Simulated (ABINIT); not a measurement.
Here is an ABINIT 10.8.3 (patched build) calculation.

File run.abi:

```
# Datasets
ndtset 2

# Pseudopotentials
pp_dirpath "./"
pseudos "In.hgh, Ag.hgh"

# Structure
acell 3*1.0 Angstrom
rprim
     3.4647886600     0.0000000000     0.0000000000
     0.0000000000     3.4647886600     0.0000000000
     0.0000000000     0.0000000000     3.4647886600
ntypat 2
znucl 49 47
natom 2
typat 1 2
xred
            1/2            1/2            1/2
            0.0            0.0            0.0

# Plane-wave basis
ecut 15.0

# k points
ngkpt 8 8 8
nshiftk 1
shiftk 0.0 0.0 0.0

# Exchange and correlation
ixc 7

# Bands and occupations
nband 16
occopt 3
tsmear 0.2 eV

# Spin
nspinor 2
nspden 1
so_psp 2*1

# SCF cycle
nstep 80

# Output
prteig 0
prtebands 0
prtwf 0
prtden 0
prtpot 0

# Dataset 1: ground state
kptopt1 1
tolvrs1 1.0e-15
prtwf1 1
tolwfr1 1.0e-14
nbdbuf1 4
nline1 6

# Dataset 2: atomic displacements at q = 0.5 0.5 0.0
rfphon2 1
rfatpol2 1 2
rfdir2 1 1 1
getwfk2 1
kptopt2 3
nqpt2 1
qpt2 1/2 1/2 0.0
tolvrs2 1.0e-9
```

Potentials or basis: HGH LDA.

Command:

```console
$ abinit run.abi > log 2>&1
```

Problem. Estimate the highest phonon frequency at the q point run.

Solution. 58 cm⁻¹.

Problem. Predict the most unstable mode.

Solution. 88i cm⁻¹.

Problem. Estimate the band gap on the k mesh.

Solution. None (metal or under the smearing width).

Problem. What does it give for the pressure?

Solution. -30.0 GPa.

Phonon frequencies in cm⁻¹ (negative: imaginary):
```tsv
q point	frequencies
(0.500, 0.500, 0.000)	-88 -88 -30 23 58 58
```

Caveat: some modes are imaginary; the pressure on the cell as given is tens of GPa; HGH potentials are hard and often keep d shells in the core, so these values are rough.

The ABINIT run behind this took 6.4 min of wall time on one thread of Intel Xeon 6975P-C (Granite Rapids). The host was shared with other jobs.
